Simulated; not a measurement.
**C₃H₈SSi: single points with varied inputs**

How do the results and run time of C₃H₈SSi respond when the settings are drawn wide?

Method: the settings change from run to run; program: unnamed code, Gaussian basis.

**1. The molecule**

The geometry comes from an earlier relaxation with PBE0-D4 in a triple-zeta def2 set; it is a stationary point, not always the lowest conformer.

SMILES `C=CS[SiH2]C`, 13 atoms, charge 0, spin multiplicity 1.

Atoms are counted from 1 here; the program's logs count them from 0.

Bond lengths: C1–C2 1.326 Å, C1–H6 1.084 Å, C1–H7 1.084 Å, C2–S3 1.759 Å, C2–H8 1.086 Å, S3–Si4 2.141 Å, Si4–C5 1.863 Å, Si4–H9 1.489 Å, Si4–H10 1.488 Å, C5–H11 1.093 Å, C5–H12 1.092 Å, C5–H13 1.092 Å. Angles: C2–C1–H6 122.0°, C2–C1–H7 120.3°, H6–C1–H7 117.7°, C1–C2–S3 123.2°, C1–C2–H8 120.8°, S3–C2–H8 115.9°, C2–S3–Si4 99.8°, S3–Si4–C5 107.4°, S3–Si4–H9 107.9°, S3–Si4–H10 110.7°, C5–Si4–H9 112.0°, C5–Si4–H10 111.0°, H9–Si4–H10 107.8°, Si4–C5–H11 110.1°, Si4–C5–H12 110.8°, Si4–C5–H13 110.9°, H11–C5–H12 108.1°, H11–C5–H13 108.5° and more.

**2. BLYP/6-31G***

Options: charge -1, multiplicity 2, finite nuclei, D3(BJ) dispersion.

Input file in.yaml:

```yaml
crystal:
  periodic: [false, false, false]
  atoms:
    - {symbol: C, position_ang: [-0.845467, 2.500764, 1.690784]}
    - {symbol: C, position_ang: [-0.551259, 1.709603, 0.667598]}
    - {symbol: S, position_ang: [0.690687, 0.466153, 0.737812]}
    - {symbol: Si, position_ang: [-0.112963, -0.930223, -0.672731]}
    - {symbol: C, position_ang: [1.213164, -2.190296, -1.025141]}
    - {symbol: H, position_ang: [-0.369893, 2.389607, 2.658421]}
    - {symbol: H, position_ang: [-1.573644, 3.294791, 1.575182]}
    - {symbol: H, position_ang: [-1.039936, 1.838879, -0.294098]}
    - {symbol: H, position_ang: [-0.503887, -0.173891, -1.894701]}
    - {symbol: H, position_ang: [-1.336322, -1.580760, -0.130706]}
    - {symbol: H, position_ang: [0.845692, -2.933765, -1.736713]}
    - {symbol: H, position_ang: [1.505316, -2.711720, -0.111062]}
    - {symbol: H, position_ang: [2.099012, -1.713942, -1.449545]}
basis:
  gaussian: {orbitals: "6-31G*", nuclear_model: gaussian}
total_charge: -1
magnetization: {spin_polarized: true, initial_magnetization: 1}
hamiltonian: {xc: {name: BLYP}, dispersion: d3bj}
output: {forces: true}
```

On the command line:

```bash
$ dft run in.yaml --threads 4 --pin off --events-out ev --progress --plain --max-ram 10444MiB
```

Log (excerpt; [...] marks lines left out):

```text
Functional definition: BLYP
  name "BLYP"
  cite "Becke, Phys. Rev. A 38, 3098 (1988) doi:10.1103/PhysRevA.38.3098"
  cite "Lee, Yang & Parr, Phys. Rev. B 37, 785 (1988) doi:10.1103/PhysRevB.37.785"
[...]
1269 factors; their error is unknown
[...]
mean field -21949.11534750 eV, -806.6151113760 hartree, gradient 3.4e-5 eV, S^2 0.751195; 4 other end points of the search recorded, 0 dependent functions left out
[...]
reference -21949.11573760 eV, -806.6151257119 hartree; 29, 28 occupied and 70, 71 virtual orbitals, 1269 factors
Total energy: -21949.79871217 eV, -806.6402245645 hartree
Atom 0 at    -0.845467     2.500764     1.690784 Å, force    -0.516877     1.396039     2.061375 eV/Å
Atom 1 at    -0.551259     1.709603     0.667598 Å, force    -0.043321    -0.872005    -2.227187 eV/Å
Atom 2 at     0.690687     0.466153     0.737812 Å, force     1.824497    -0.349131     0.934075 eV/Å
Atom 3 at    -0.112963    -0.930223    -0.672731 Å, force    -1.646950     0.437587    -0.113176 eV/Å
Atom 4 at     1.213164    -2.190296    -1.025141 Å, force     0.410785    -0.144464    -0.106265 eV/Å
Atom 5 at    -0.369893     2.389607     2.658421 Å, force     0.070621     0.001511     0.379061 eV/Å
Atom 6 at    -1.573644     3.294791     1.575182 Å, force    -0.282880     0.347389     0.054099 eV/Å
Atom 7 at    -1.039936     1.838879    -0.294098 Å, force    -0.106764    -0.109473    -0.351538 eV/Å
Atom 8 at    -0.503887    -0.173891    -1.894701 Å, force    -0.012843    -0.190633    -0.633338 eV/Å
Atom 9 at    -1.336322    -1.580760    -0.130706 Å, force    -0.252421    -0.236832     0.020820 eV/Å
Atom 10 at     0.845692    -2.933765    -1.736713 Å, force    -0.197335    -0.237112    -0.269212 eV/Å
Atom 11 at     1.505316    -2.711720    -0.111062 Å, force     0.178858    -0.241912     0.495826 eV/Å
Atom 12 at     2.099012    -1.713942    -1.449545 Å, force     0.574629     0.199036    -0.244539 eV/Å
Dipole moment:     0.232890    -0.156547    -0.106770 e Å
```

It took 4.1 s on 4 threads of Arm Neoverse V2, shared host.

Largest force 2.543 eV/Å, ⟨S²⟩ 0.751.

**3. B97M-V/6-31++G****

This run has charge +1, multiplicity 2, coordinates scaled by 1.05, the search for lower states set to full.

Input file in.yaml:

```yaml
crystal:
  periodic: [false, false, false]
  atoms:
    - {symbol: C, position_ang: [-0.887740, 2.625802, 1.775323]}
    - {symbol: C, position_ang: [-0.578821, 1.795083, 0.700978]}
    - {symbol: S, position_ang: [0.725222, 0.489461, 0.774702]}
    - {symbol: Si, position_ang: [-0.118611, -0.976734, -0.706368]}
    - {symbol: C, position_ang: [1.273822, -2.299810, -1.076398]}
    - {symbol: H, position_ang: [-0.388388, 2.509087, 2.791342]}
    - {symbol: H, position_ang: [-1.652326, 3.459531, 1.653941]}
    - {symbol: H, position_ang: [-1.091933, 1.930823, -0.308802]}
    - {symbol: H, position_ang: [-0.529082, -0.182586, -1.989436]}
    - {symbol: H, position_ang: [-1.403138, -1.659798, -0.137241]}
    - {symbol: H, position_ang: [0.887977, -3.080453, -1.823548]}
    - {symbol: H, position_ang: [1.580582, -2.847307, -0.116615]}
    - {symbol: H, position_ang: [2.203963, -1.799639, -1.522022]}
basis:
  gaussian: {orbitals: "6-31++G**"}
total_charge: 1
magnetization: {spin_polarized: true, initial_magnetization: 1}
hamiltonian: {xc: {name: B97M-V}}
scf: {lower_state_search: full}
output: {forces: true}
```

Launched as before.

Log (excerpt; [...] marks lines left out):

```text
Functional definition: B97M-V
  name "B97M-V"
  cite "Mardirossian & Head-Gordon, J. Chem. Phys. 142, 074111 (2015) doi:10.1063/1.4907719"
  cite "Becke, J. Chem. Phys. 107, 8554 (1997) doi:10.1063/1.475007"
  cite "Vydrov & Van Voorhis, J. Chem. Phys. 133, 244103 (2010) doi:10.1063/1.3521275"
  # Of w^i u^j: cxij and so on, Table III.
[...]
  gx(w, u) = cx00 + cx01*u + cx02*u^2 + (cx10 + cx11*u)*w
  gss(w, u) = css00 + css02*u^2 + css10*w + (css32*w^3 + css42*w^4)*u^2
  gos(w, u) = cos00 + cos01*u + cos03*u^3 + cos10*w + cos32*w^3*u^2
[...]
      + integral(e_c_pw_mod_opposite_spin*gos(b97_w_opposite, b97_u_opposite)) + vv10(b, c)
1554 factors; their error is unknown
[...]
mean field -21940.36318398 eV, -806.2934752991 hartree, gradient 3.7e-5 eV, S^2 0.761107; 10 other end points of the search recorded, 0 dependent functions left out
[...]
Atom 3 at    -0.118611    -0.976734    -0.706368 Å, force     0.056394    -1.516086    -1.582519 eV/Å
Atom 4 at     1.273822    -2.299810    -1.076398 Å, force     0.376352     0.024496     0.215132 eV/Å
Atom 5 at    -0.388388     2.509087     2.791342 Å, force    -0.757578     0.182985    -1.586865 eV/Å
Atom 6 at    -1.652326     3.459531     1.653941 Å, force     1.107051    -1.388721     0.132354 eV/Å
Atom 7 at    -1.091933     1.930823    -0.308802 Å, force     0.707702    -0.395024     1.574258 eV/Å
Atom 8 at    -0.529082    -0.182586    -1.989436 Å, force     0.343137    -0.310654     1.140881 eV/Å
Atom 9 at    -1.403138    -1.659798    -0.137241 Å, force     0.959524     0.795483    -0.048964 eV/Å
Atom 10 at     0.887977    -3.080453    -1.823548 Å, force     0.456697     1.244015     1.113526 eV/Å
Atom 11 at     1.580582    -2.847307    -0.116615 Å, force    -0.452729     0.774674    -1.432604 eV/Å
Atom 12 at     2.203963    -1.799639    -1.522022 Å, force    -1.374418    -0.763864     0.626552 eV/Å
Dipole moment:    -0.317565     0.573857     0.264635 e Å
```

Wall time 53 s (4 threads of Arm Neoverse V2, shared host); peak memory 0.67 GiB.

Largest force 2.927 eV/Å, ⟨S²⟩ 0.761.

**4. B3LYP5/6-31G**

Set apart from the defaults: density fitting with cc-pVTZ-jkfit, a point charge of 1.00 e beside it, high accuracy.

Input file in.yaml:

```yaml
crystal:
  periodic: [false, false, false]
  atoms:
    - {symbol: C, position_ang: [-0.845467, 2.500764, 1.690784]}
    - {symbol: C, position_ang: [-0.551259, 1.709603, 0.667598]}
    - {symbol: S, position_ang: [0.690687, 0.466153, 0.737812]}
    - {symbol: Si, position_ang: [-0.112963, -0.930223, -0.672731]}
    - {symbol: C, position_ang: [1.213164, -2.190296, -1.025141]}
    - {symbol: H, position_ang: [-0.369893, 2.389607, 2.658421]}
    - {symbol: H, position_ang: [-1.573644, 3.294791, 1.575182]}
    - {symbol: H, position_ang: [-1.039936, 1.838879, -0.294098]}
    - {symbol: H, position_ang: [-0.503887, -0.173891, -1.894701]}
    - {symbol: H, position_ang: [-1.336322, -1.580760, -0.130706]}
    - {symbol: H, position_ang: [0.845692, -2.933765, -1.736713]}
    - {symbol: H, position_ang: [1.505316, -2.711720, -0.111062]}
    - {symbol: H, position_ang: [2.099012, -1.713942, -1.449545]}
basis:
  gaussian: {orbitals: 6-31G, fitting: {mean_field: cc-pVTZ-jkfit}, point_charges: [{charge: 1.00, position_ang: [6.193, 0.466, 0.633]}]}
hamiltonian: {xc: {name: B3LYP5}}
accuracy: high
output: {forces: true}
```

Launched as before.

Log (excerpt; [...] marks lines left out):

```text
Functional definition: B3LYP5
  name "B3LYP5"
  cite "Stephens, Devlin, Chabalowski & Frisch, J. Phys. Chem. 98, 11623 (1994) doi:10.1021/j100096a001"
  cite "Becke, Phys. Rev. A 38, 3098 (1988) doi:10.1103/PhysRevA.38.3098"
  cite "Lee, Yang & Parr, Phys. Rev. B 37, 785 (1988) doi:10.1103/PhysRevB.37.785"
  cite "Vosko, Wilk & Nusair, Can. J. Phys. 58, 1200 (1980) doi:10.1139/p80-159"
[...]
719 factors; integrals over basis functions are off by at most 2.8e-3 eV
[...]
mean field -21946.61021138 eV, -806.5230493217 hartree, gradient 4.0e-8 eV, S^2 0.000000; 0 other end points of the search recorded, 0 dependent functions left out
[...]
reference -21946.61025417 eV, -806.5230508939 hartree; 28, 28 occupied and 41, 41 virtual orbitals, 719 factors
Total energy: -21946.61025417 eV, -806.5230508939 hartree
[...]
Atom 3 at    -0.112963    -0.930223    -0.672731 Å, force    -1.074448    -0.767272    -0.873860 eV/Å
Atom 4 at     1.213164    -2.190296    -1.025141 Å, force     0.519024    -0.456035    -0.106959 eV/Å
Atom 5 at    -0.369893     2.389607     2.658421 Å, force    -0.023762     0.044140     0.097805 eV/Å
Atom 6 at    -1.573644     3.294791     1.575182 Å, force    -0.061678     0.053100     0.059455 eV/Å
Atom 7 at    -1.039936     1.838879    -0.294098 Å, force    -0.000940     0.007999    -0.033647 eV/Å
Atom 8 at    -0.503887    -0.173891    -1.894701 Å, force    -0.024602     0.143525    -0.206525 eV/Å
Atom 9 at    -1.336322    -1.580760    -0.130706 Å, force    -0.167902    -0.098287     0.108889 eV/Å
Atom 10 at     0.845692    -2.933765    -1.736713 Å, force     0.021077    -0.069444    -0.054232 eV/Å
Atom 11 at     1.505316    -2.711720    -0.111062 Å, force     0.023642    -0.112071     0.067868 eV/Å
Atom 12 at     2.099012    -1.713942    -1.449545 Å, force     0.109182    -0.003259    -0.111774 eV/Å
Dipole moment:    -0.369232    -0.148775    -0.271277 e Å
```

Run time: 1.8 s. Hardware: 4 threads of Arm Neoverse V2, shared host.

Largest force 2.242 eV/Å, dipole 2.31 D.

**5. revPBE/def2-mTZVPP**

This run has atoms shaken by 0.15 Å, density fitting with cc-pVTZ-jkfit, high accuracy.

Input file in.yaml:

```yaml
crystal:
  periodic: [false, false, false]
  atoms:
    - {symbol: C, position_ang: [-0.773657, 2.450420, 1.574776]}
    - {symbol: C, position_ang: [-0.390748, 1.539682, 0.559039]}
    - {symbol: S, position_ang: [0.881945, 0.325294, 0.502098]}
    - {symbol: Si, position_ang: [-0.016503, -1.106813, -0.946147]}
    - {symbol: C, position_ang: [1.094474, -2.246524, -0.714570]}
    - {symbol: H, position_ang: [-0.519153, 2.024941, 2.646431]}
    - {symbol: H, position_ang: [-1.431980, 3.431454, 1.398727]}
    - {symbol: H, position_ang: [-1.080710, 1.683049, -0.282135]}
    - {symbol: H, position_ang: [-0.172469, -0.330346, -1.928430]}
    - {symbol: H, position_ang: [-1.143236, -1.378453, -0.169529]}
    - {symbol: H, position_ang: [1.079387, -3.047981, -1.591150]}
    - {symbol: H, position_ang: [1.651208, -2.493299, -0.124794]}
    - {symbol: H, position_ang: [2.007445, -1.793497, -1.612612]}
basis:
  gaussian: {orbitals: def2-mTZVPP, fitting: {mean_field: cc-pVTZ-jkfit}}
hamiltonian: {xc: {name: revPBE}}
accuracy: high
output: {forces: true}
```

Same command.

Log (excerpt; [...] marks lines left out):

```text
Functional definition: revPBE
  name "revPBE"
  cite "Zhang & Yang, Phys. Rev. Lett. 80, 890 (1998) doi:10.1103/PhysRevLett.80.890"
  cite "Perdew, Burke & Ernzerhof, Phys. Rev. Lett. 77, 3865 (1996) doi:10.1103/PhysRevLett.77.3865"
[...]
719 factors; integrals over basis functions are off by at most 2.1e-1 eV
[...]
mean field -21945.24445056 eV, -806.4728585371 hartree, gradient 2.5e-8 eV, S^2 0.000000; 0 other end points of the search recorded, 0 dependent functions left out
[...]
reference -21945.24445589 eV, -806.4728587332 hartree; 28, 28 occupied and 123, 123 virtual orbitals, 719 factors
Total energy: -21945.24445589 eV, -806.4728587332 hartree
Atom 0 at    -0.773657     2.450420     1.574776 Å, force     0.561514    -1.827878     0.593264 eV/Å
Atom 1 at    -0.390748     1.539682     0.559039 Å, force    -2.063084     2.877754     1.276425 eV/Å
[...]
Atom 3 at    -0.016503    -1.106813    -0.946147 Å, force    -2.972310     3.031253     5.828631 eV/Å
Atom 4 at     1.094474    -2.246524    -0.714570 Å, force    -2.028990    -1.349062   -17.995991 eV/Å
Atom 5 at    -0.519153     2.024941     2.646431 Å, force    -0.145813     1.794298    -1.649933 eV/Å
Atom 6 at    -1.431980     3.431454     1.398727 Å, force     1.197259    -2.497817     0.387162 eV/Å
Atom 7 at    -1.080710     1.683049    -0.282135 Å, force     0.769254    -0.186109    -0.878743 eV/Å
Atom 8 at    -0.172469    -0.330346    -1.928430 Å, force    -0.888785     3.387542    -5.858499 eV/Å
Atom 9 at    -1.143236    -1.378453    -0.169529 Å, force    -2.316012    -0.512192     0.509452 eV/Å
Atom 10 at     1.079387    -3.047981    -1.591150 Å, force    -0.722156     0.186382     1.951235 eV/Å
Atom 11 at     1.651208    -2.493299    -0.124794 Å, force    10.717910    -5.160127    12.924207 eV/Å
Atom 12 at     2.007445    -1.793497    -1.612612 Å, force    -1.778064    -0.281227     2.433388 eV/Å
Dipole moment:    -0.005681    -0.573026    -0.599498 e Å
```

It took 2.8 s on 4 threads of Arm Neoverse V2, shared host.

Largest force 18.160 eV/Å, dipole 3.98 D.

**6. wPBEh/def2-TZVPD**

Input file in.yaml:

```yaml
crystal:
  periodic: [false, false, false]
  atoms:
    - {symbol: C, position_ang: [-0.845467, 2.500764, 1.690784]}
    - {symbol: C, position_ang: [-0.551259, 1.709603, 0.667598]}
    - {symbol: S, position_ang: [0.690687, 0.466153, 0.737812]}
    - {symbol: Si, position_ang: [-0.112963, -0.930223, -0.672731]}
    - {symbol: C, position_ang: [1.213164, -2.190296, -1.025141]}
    - {symbol: H, position_ang: [-0.369893, 2.389607, 2.658421]}
    - {symbol: H, position_ang: [-1.573644, 3.294791, 1.575182]}
    - {symbol: H, position_ang: [-1.039936, 1.838879, -0.294098]}
    - {symbol: H, position_ang: [-0.503887, -0.173891, -1.894701]}
    - {symbol: H, position_ang: [-1.336322, -1.580760, -0.130706]}
    - {symbol: H, position_ang: [0.845692, -2.933765, -1.736713]}
    - {symbol: H, position_ang: [1.505316, -2.711720, -0.111062]}
    - {symbol: H, position_ang: [2.099012, -1.713942, -1.449545]}
basis:
  gaussian: {orbitals: def2-TZVPD}
hamiltonian: {xc: {name: wPBEh}}
output: {forces: true}
```

Same command.

Log (excerpt; [...] marks lines left out):

```text
Functional definition: wPBEh
  name "wPBEh"
  cite "Heyd, Scuseria & Ernzerhof, J. Chem. Phys. 118, 8207 (2003) doi:10.1063/1.1564060"
  cite "Krukau, Vydrov, Izmaylov & Scuseria, J. Chem. Phys. 125, 224106 (2006) doi:10.1063/1.2404663"
  cite "Heyd & Scuseria, J. Chem. Phys. 120, 7274 (2004) doi:10.1063/1.1668634"
  cite "Ernzerhof & Perdew, J. Chem. Phys. 109, 3313 (1998) doi:10.1063/1.476928"
  cite "Perdew, Burke & Ernzerhof, Phys. Rev. Lett. 77, 3865 (1996) doi:10.1103/PhysRevLett.77.3865"
  parent pbe
[...]
1541 factors; their error is unknown
208 factors; integrals over basis functions are off by at most 1.0e-6 eV
[...]
mean field -21946.60585669 eV, -806.5228892898 hartree, gradient 1.6e-5 eV, S^2 0.000000; 0 other end points of the search recorded, 0 dependent functions left out
[...]
Atom 3 at    -0.112963    -0.930223    -0.672731 Å, force    -0.011850    -0.038027    -0.034914 eV/Å
Atom 4 at     1.213164    -2.190296    -1.025141 Å, force     0.009113    -0.014718    -0.003844 eV/Å
Atom 5 at    -0.369893     2.389607     2.658421 Å, force    -0.005630     0.004678    -0.006549 eV/Å
Atom 6 at    -1.573644     3.294791     1.575182 Å, force     0.003133    -0.004207     0.000072 eV/Å
Atom 7 at    -1.039936     1.838879    -0.294098 Å, force     0.004692     0.003187     0.009989 eV/Å
Atom 8 at    -0.503887    -0.173891    -1.894701 Å, force     0.000916    -0.001588     0.005061 eV/Å
Atom 9 at    -1.336322    -1.580760    -0.130706 Å, force     0.002556     0.003630     0.000474 eV/Å
Atom 10 at     0.845692    -2.933765    -1.736713 Å, force     0.006292     0.002723     0.003912 eV/Å
Atom 11 at     1.505316    -2.711720    -0.111062 Å, force     0.000182     0.000178    -0.009687 eV/Å
Atom 12 at     2.099012    -1.713942    -1.449545 Å, force    -0.004934    -0.008488     0.000821 eV/Å
Dipole moment:    -0.063991    -0.122785    -0.167356 e Å
```

It took 7 s on 4 threads of Arm Neoverse V2, shared host; peak memory 0.96 GiB.

Largest force 0.053 eV/Å, dipole 1.04 D.

**7. CAM-B3LYP/x2c-TZVPPall**

This run has unrestricted orbitals, atoms shaken by 0.03 Å.

Input file in.yaml:

```yaml
crystal:
  periodic: [false, false, false]
  atoms:
    - {symbol: C, position_ang: [-0.859920, 2.468240, 1.651575]}
    - {symbol: C, position_ang: [-0.548869, 1.692113, 0.706285]}
    - {symbol: S, position_ang: [0.688274, 0.441164, 0.727608]}
    - {symbol: Si, position_ang: [-0.119299, -0.984807, -0.670586]}
    - {symbol: C, position_ang: [1.199854, -2.153862, -0.983561]}
    - {symbol: H, position_ang: [-0.298677, 2.369683, 2.640202]}
    - {symbol: H, position_ang: [-1.558344, 3.241680, 1.536175]}
    - {symbol: H, position_ang: [-1.006998, 1.816456, -0.244796]}
    - {symbol: H, position_ang: [-0.494328, -0.163696, -1.882902]}
    - {symbol: H, position_ang: [-1.311698, -1.531416, -0.115352]}
    - {symbol: H, position_ang: [0.849184, -2.980851, -1.745619]}
    - {symbol: H, position_ang: [1.511278, -2.746580, -0.112399]}
    - {symbol: H, position_ang: [2.054022, -1.699916, -1.440952]}
basis:
  gaussian: {orbitals: x2c-TZVPPall}
magnetization: {spin_polarized: true, initial_magnetization: 0}
hamiltonian: {xc: {name: CAM-B3LYP}}
```

Same command.

Log (excerpt; [...] marks lines left out):

```text
Functional definition: CAM-B3LYP
  name "CAM-B3LYP"
  cite "Yanai, Tew & Handy, Chem. Phys. Lett. 393, 51 (2004) doi:10.1016/j.cplett.2004.06.011"
  cite "Iikura, Tsuneda, Yanai & Hirao, J. Chem. Phys. 115, 3540 (2001) doi:10.1063/1.1383587"
  cite "Becke, Phys. Rev. A 38, 3098 (1988) doi:10.1103/PhysRevA.38.3098"
  cite "Lee, Yang & Parr, Phys. Rev. B 37, 785 (1988) doi:10.1103/PhysRevB.37.785"
  cite "Vosko, Wilk & Nusair, Can. J. Phys. 58, 1200 (1980) doi:10.1139/p80-159"
[...]
  # Exact exchange under (alpha + beta erf(omega r))/r, Becke's under what is left of 1/r.
[...]
1618 factors; their error is unknown
393 factors; integrals over basis functions are off by at most 1.2e-5 eV
[...]
mean field -22002.16296352 eV, -808.5645753077 hartree, gradient 8.2e-5 eV, S^2 0.000000; 0 other end points of the search recorded, 0 dependent functions left out
reference -22002.16311763 eV, -808.5645809710 hartree; 28, 28 occupied and 261, 261 virtual orbitals, 1618 factors
Total energy: -22002.16311763 eV, -808.5645809710 hartree
Relativity: scalar
```

Run time: 8.5 s. Hardware: 4 threads of Arm Neoverse V2, shared host; peak memory 1.3 GiB.

⟨S²⟩ 0.000.

**8. r2SCAN50/cc-pVDZ**

Set apart from the defaults: density fitting with cc-pVTZ-jkfit, relativity set to scalar, the search for lower states set to full.

Input file in.yaml:

```yaml
crystal:
  periodic: [false, false, false]
  atoms:
    - {symbol: C, position_ang: [-0.845467, 2.500764, 1.690784]}
    - {symbol: C, position_ang: [-0.551259, 1.709603, 0.667598]}
    - {symbol: S, position_ang: [0.690687, 0.466153, 0.737812]}
    - {symbol: Si, position_ang: [-0.112963, -0.930223, -0.672731]}
    - {symbol: C, position_ang: [1.213164, -2.190296, -1.025141]}
    - {symbol: H, position_ang: [-0.369893, 2.389607, 2.658421]}
    - {symbol: H, position_ang: [-1.573644, 3.294791, 1.575182]}
    - {symbol: H, position_ang: [-1.039936, 1.838879, -0.294098]}
    - {symbol: H, position_ang: [-0.503887, -0.173891, -1.894701]}
    - {symbol: H, position_ang: [-1.336322, -1.580760, -0.130706]}
    - {symbol: H, position_ang: [0.845692, -2.933765, -1.736713]}
    - {symbol: H, position_ang: [1.505316, -2.711720, -0.111062]}
    - {symbol: H, position_ang: [2.099012, -1.713942, -1.449545]}
basis:
  gaussian: {orbitals: cc-pVDZ, fitting: {mean_field: cc-pVTZ-jkfit}}
hamiltonian: {xc: {name: r2SCAN50}, pseudopotentials: {relativity: scalar}}
scf: {lower_state_search: full}
```

The command is unchanged.

Log (excerpt; [...] marks lines left out):

```text
Functional definition: r2SCAN50
  name "r2SCAN50"
  cite "Bursch, Neugebauer, Ehlert & Grimme, J. Chem. Phys. 156, 134105 (2022) doi:10.1063/5.0086040"
  cite "Furness, Kaplan, Ning, Perdew & Sun, J. Phys. Chem. Lett. 11, 8208 (2020) doi:10.1021/acs.jpclett.0c02405"
  cite "Furness, Kaplan, Ning, Perdew & Sun, J. Phys. Chem. Lett. 11, 9248 (2020) doi:10.1021/acs.jpclett.0c03077"
  parent r2scan
[...]
719 factors; integrals over basis functions are off by at most 4.1e-2 eV
[...]
mean field -21992.45204113 eV, -808.2077054922 hartree, gradient 3.7e-5 eV, S^2 0.000000; 0 other end points of the search recorded, 0 dependent functions left out
reference -21992.45204780 eV, -808.2077057373 hartree; 28, 28 occupied and 90, 90 virtual orbitals, 719 factors
Total energy: -21992.45204780 eV, -808.2077057373 hartree
Relativity: scalar
```

Wall time 2.3 s (4 threads of Arm Neoverse V2, shared host).

(Part 1 of 2 ends here.)
